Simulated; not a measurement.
# BH₇N₂OSi: one molecule under many settings, part 2 of 2

Gaussian basis; the settings change from run to run.

## (7) wPBEh/aug-cc-pVDZ

Options: atoms shaken by 0.08 Å.

Input file in.yaml:

```yaml
crystal:
  periodic: [false, false, false]
  atoms:
    - {symbol: N, position_ang: [-1.875929, 0.132992, -0.170200]}
    - {symbol: Si, position_ang: [-0.678169, 0.037558, 0.963036]}
    - {symbol: B, position_ang: [1.158518, -0.046313, -0.199203]}
    - {symbol: N, position_ang: [0.943153, -0.479213, -1.243122]}
    - {symbol: O, position_ang: [2.386237, 0.406981, 0.456554]}
    - {symbol: H, position_ang: [-2.862445, -0.118015, 0.256046]}
    - {symbol: H, position_ang: [-1.921742, 0.973014, -0.811367]}
    - {symbol: H, position_ang: [-0.582630, 1.169193, 1.993195]}
    - {symbol: H, position_ang: [-0.947386, -1.148718, 1.796783]}
    - {symbol: H, position_ang: [1.705202, -0.378773, -1.852561]}
    - {symbol: H, position_ang: [0.061371, -0.855835, -1.865781]}
    - {symbol: H, position_ang: [2.442258, 0.668392, 1.302661]}
basis:
  gaussian: {orbitals: aug-cc-pVDZ}
hamiltonian: {xc: {name: wPBEh}}
output: {forces: true}
```

Launch:

```sh
$ dft run in.yaml --threads 4 --pin off --events-out ev --progress --plain --max-ram 10444MiB
```

Output, shortened:

```text
Functional definition: wPBEh
  name "wPBEh"
  cite "Heyd, Scuseria & Ernzerhof, J. Chem. Phys. 118, 8207 (2003) doi:10.1063/1.1564060"
  cite "Krukau, Vydrov, Izmaylov & Scuseria, J. Chem. Phys. 125, 224106 (2006) doi:10.1063/1.2404663"
  cite "Heyd & Scuseria, J. Chem. Phys. 120, 7274 (2004) doi:10.1063/1.1668634"
  cite "Ernzerhof & Perdew, J. Chem. Phys. 109, 3313 (1998) doi:10.1063/1.476928"
  cite "Perdew, Burke & Ernzerhof, Phys. Rev. Lett. 77, 3865 (1996) doi:10.1103/PhysRevLett.77.3865"
  parent pbe
[...]
1770 factors; integrals over basis functions are off by at most 8.9e-4 eV
224 factors; integrals over basis functions are off by at most 5.9e-7 eV
[...]
mean field -13686.22163396 eV, -502.9593681937 hartree, gradient 3.2e-5 eV, S^2 0.000000; 0 other end points of the search recorded, 0 dependent functions left out
[...]
Atom 2 at     1.158518    -0.046313    -0.199203 Å, force     1.518984     7.812955    22.054831 eV/Å
Atom 3 at     0.943153    -0.479213    -1.243122 Å, force    -5.353274    -8.097429   -20.277584 eV/Å
Atom 4 at     2.386237     0.406981     0.456554 Å, force    -0.812126    -2.257144    -7.076405 eV/Å
Atom 5 at    -2.862445    -0.118015     0.256046 Å, force     2.421574     0.962451    -1.593029 eV/Å
Atom 6 at    -1.921742     0.973014    -0.811367 Å, force    -0.202196    -1.402012     1.163193 eV/Å
Atom 7 at    -0.582630     1.169193     1.993195 Å, force    -0.192933    -0.082947    -0.160977 eV/Å
Atom 8 at    -0.947386    -1.148718     1.796783 Å, force    -0.205641    -0.507573     0.211354 eV/Å
Atom 9 at     1.705202    -0.378773    -1.852561 Å, force     1.654206    -0.338118    -1.828490 eV/Å
Atom 10 at     0.061371    -0.855835    -1.865781 Å, force     2.731643     1.503715     2.919881 eV/Å
Atom 11 at     2.442258     0.668392     1.302661 Å, force    -0.544697     1.312455     4.536620 eV/Å
Dipole moment:    -0.296547     0.001942    -0.528787 e Å
```

It took 2 s on 4 threads of AMD EPYC 9R45, shared host; peak memory 0.62 GiB.

Largest force 23.447 eV/Å, dipole 2.91 D.

## (8) r2SCAN/6-31G*

Input file in.yaml:

```yaml
crystal:
  periodic: [false, false, false]
  atoms:
    - {symbol: N, position_ang: [-1.926884, 0.068208, -0.175817]}
    - {symbol: Si, position_ang: [-0.610667, 0.023682, 0.955873]}
    - {symbol: B, position_ang: [1.114564, -0.023670, -0.112566]}
    - {symbol: N, position_ang: [1.037759, -0.481430, -1.432202]}
    - {symbol: O, position_ang: [2.345431, 0.365000, 0.361852]}
    - {symbol: H, position_ang: [-2.858280, -0.128107, 0.157482]}
    - {symbol: H, position_ang: [-1.954691, 0.831335, -0.835315]}
    - {symbol: H, position_ang: [-0.587586, 1.151745, 1.949564]}
    - {symbol: H, position_ang: [-0.814856, -1.206309, 1.775537]}
    - {symbol: H, position_ang: [1.839786, -0.551502, -2.037852]}
    - {symbol: H, position_ang: [0.174478, -0.807638, -1.829474]}
    - {symbol: H, position_ang: [2.317847, 0.703586, 1.256920]}
basis:
  gaussian: {orbitals: "6-31G*"}
hamiltonian: {xc: {name: r2SCAN}}
```

Same command.

Output:

```text
Functional definition: r2SCAN
  name "r2SCAN"
  cite "Furness, Kaplan, Ning, Perdew & Sun, J. Phys. Chem. Lett. 11, 8208 (2020) doi:10.1021/acs.jpclett.0c02405"
  cite "Furness, Kaplan, Ning, Perdew & Sun, J. Phys. Chem. Lett. 11, 9248 (2020) doi:10.1021/acs.jpclett.0c03077"
  parent r2scan
  parameter k0 = 0.174
  parameter k1 = 0.065
  parameter a1 = 4.9479
  exchange = r2scan_x(k0 = k0, k1 = k1, a1 = a1)
  correlation = r2scan_c
1158 factors; their error is unknown
mean field evaluation 1: about -13680.0959 eV, gradient 8.3e1 eV
mean field evaluation 2: about -13656.1947 eV, gradient 1.3e2 eV
mean field evaluation 4: about -13693.0763 eV, gradient 6.1e0 eV
mean field evaluation 8: about -13693.1569 eV, gradient 1.6e-1 eV
mean field evaluation 16: about -13693.0818 eV, gradient 8.3e-5 eV
mean field -13693.08180584 eV, -503.2114748603 hartree, gradient 1.7e-5 eV, S^2 0.000000; 0 other end points of the search recorded, 0 dependent functions left out
reference -13693.08181494 eV, -503.2114751948 hartree; 24, 24 occupied and 69, 69 virtual orbitals, 1158 factors
Total energy: -13693.08181494 eV, -503.2114751948 hartree
```

It took 0.65 s on 4 threads of AMD EPYC 9R45, shared host.

## (9) BHLYP/def2-TZVPP

This run has a point charge of -1.00 e beside it, high accuracy.

Edit in.yaml of step 8 so:

```diff
@@ -16,3 +16,5 @@
 basis:
-  gaussian: {orbitals: "6-31G*"}
-hamiltonian: {xc: {name: r2SCAN}}
+  gaussian: {orbitals: def2-TZVPP, point_charges: [{charge: -1.00, position_ang: [6.245, -0.371, -0.296]}]}
+hamiltonian: {xc: {name: BHLYP}}
+accuracy: high
+output: {forces: true}
```

The command is unchanged.

Output, shortened:

```text
Functional definition: BHLYP
  name "BHLYP"
  cite "Becke, J. Chem. Phys. 98, 1372 (1993) doi:10.1063/1.464304"
  cite "Becke, Phys. Rev. A 38, 3098 (1988) doi:10.1103/PhysRevA.38.3098"
  cite "Lee, Yang & Parr, Phys. Rev. B 37, 785 (1988) doi:10.1103/PhysRevB.37.785"
[...]
4714 factors; integrals over basis functions are off by at most 5.4e-8 eV
[...]
mean field -13697.84577036 eV, -503.3865473275 hartree, gradient 7.8e-8 eV, S^2 0.000000; 0 other end points of the search recorded, 0 dependent functions left out
[...]
reference -13697.84580295 eV, -503.3865485251 hartree; 24, 24 occupied and 240, 240 virtual orbitals, 4714 factors
Total energy: -13697.84580295 eV, -503.3865485251 hartree
Atom 0 at    -1.926884     0.068208    -0.175817 Å, force    -0.440414     0.249657     0.058009 eV/Å
Atom 1 at    -0.610667     0.023682     0.955873 Å, force     0.209682    -0.079633     0.114640 eV/Å
Atom 2 at     1.114564    -0.023670    -0.112566 Å, force     0.839184     0.134960     0.037128 eV/Å
Atom 3 at     1.037759    -0.481430    -1.432202 Å, force    -0.248447    -0.107899    -0.339404 eV/Å
Atom 4 at     2.345431     0.365000     0.361852 Å, force    -1.119807     0.080616     0.386450 eV/Å
Atom 5 at    -2.858280    -0.128107     0.157482 Å, force     0.347943     0.107479    -0.163604 eV/Å
Atom 6 at    -1.954691     0.831335    -0.835315 Å, force     0.013930    -0.326985     0.240076 eV/Å
Atom 7 at    -0.587586     1.151745     1.949564 Å, force    -0.111317    -0.166457    -0.147678 eV/Å
Atom 8 at    -0.814856    -1.206309     1.775537 Å, force    -0.051569     0.194993    -0.103957 eV/Å
Atom 9 at     1.839786    -0.551502    -2.037852 Å, force    -0.208742     0.018836     0.337439 eV/Å
Atom 10 at     0.174478    -0.807638    -1.829474 Å, force     0.418409     0.136371     0.152426 eV/Å
Atom 11 at     2.317847     0.703586     1.256920 Å, force     0.281911    -0.230013    -0.560335 eV/Å
Dipole moment:     0.024729     0.105318    -0.164811 e Å
```

It took 9.5 s on 4 threads of AMD EPYC 9R45, shared host; peak memory 2 GiB.

Largest force 1.187 eV/Å, dipole 0.95 D.

## (10) B97M-V/aug-pcseg-2

Edit in.yaml of step 9 so:

```diff
@@ -16,5 +16,3 @@
 basis:
-  gaussian: {orbitals: def2-TZVPP, point_charges: [{charge: -1.00, position_ang: [6.245, -0.371, -0.296]}]}
-hamiltonian: {xc: {name: BHLYP}}
-accuracy: high
-output: {forces: true}
+  gaussian: {orbitals: aug-pcseg-2}
+hamiltonian: {xc: {name: B97M-V}}
```

The command is unchanged.

Output, shortened:

```text
Functional definition: B97M-V
  name "B97M-V"
  cite "Mardirossian & Head-Gordon, J. Chem. Phys. 142, 074111 (2015) doi:10.1063/1.4907719"
  cite "Becke, J. Chem. Phys. 107, 8554 (1997) doi:10.1063/1.475007"
  cite "Vydrov & Van Voorhis, J. Chem. Phys. 133, 244103 (2010) doi:10.1063/1.3521275"
  # Of w^i u^j: cxij and so on, Table III.
[...]
  gx(w, u) = cx00 + cx01*u + cx02*u^2 + (cx10 + cx11*u)*w
  gss(w, u) = css00 + css02*u^2 + css10*w + (css32*w^3 + css42*w^4)*u^2
  gos(w, u) = cos00 + cos01*u + cos03*u^3 + cos10*w + cos32*w^3*u^2
[...]
      + integral(e_c_pw_mod_opposite_spin*gos(b97_w_opposite, b97_u_opposite)) + vv10(b, c)
1524 factors; their error is unknown
[...]
mean field -13698.00022719 eV, -503.3922235112 hartree, gradient 2.0e-5 eV, S^2 0.000000; 0 other end points of the search recorded, 0 dependent functions left out
reference -13698.00035339 eV, -503.3922281490 hartree; 24, 24 occupied and 371, 371 virtual orbitals, 1524 factors
Total energy: -13698.00035339 eV, -503.3922281490 hartree
```

Wall time 6 s (4 threads of AMD EPYC 9R45, shared host); peak memory 0.85 GiB.

## (11) All runs side by side

```csv
level,charge,multiplicity,geometry,functions,energy (eV),time
r2SCAN50/cc-pVDZ,0,1,relaxed,109,-13692.918,0.95 s
B2PLYP/aug-cc-pVDZ,1,2,shaken,182,-13673.234,11 s
r2SCAN50/cc-pVTZ-DK,0,1,relaxed,252,-13715.111,1.8 s
CCSD/6-31G,0,1,shaken,63,-13649.318,1.3 s
wPBEh/def2-TZVP,0,3,shaken,203,-13681.045,16 s
wPBEh/aug-cc-pVDZ,0,1,shaken,182,-13686.222,2 s
r2SCAN/6-31G*,0,1,relaxed,93,-13693.082,0.65 s
BHLYP/def2-TZVPP,0,1,"relaxed, point charge",264,-13697.846,9.5 s
B97M-V/aug-pcseg-2,0,1,relaxed,395,-13698.000,6 s
```

## (12) Summary of results

The summary covers parts 1 to 2.

| quantity | value |
| --- | --- |
| runs | 9 |
| quickest | r2SCAN/6-31G*, 0.65 s |
| slowest | wPBEh/def2-TZVP, 16 s |
| spread of total energies, same state and geometry | 22.2 eV |

What this shows: wPBEh/def2-TZVP took 24 times as long as r2SCAN/6-31G*. The jobs differ in tasks and options as well as level. The totals spread over 22 eV; they can't be compared across methods or bases. Some of these runs are scalar-relativistic and others not, which shifts the totals of all-electron atoms past neon by several eV an atom and more; core potentials, where a basis has them, take the core out of the total altogether. At the PBE0-D4/def2-TZVP geometry and in the same state, the sound runs without point charges leave forces up to 0.70 eV/Å (r2SCAN50/cc-pVTZ-DK), against 23.4 eV/Å where the atoms were moved.
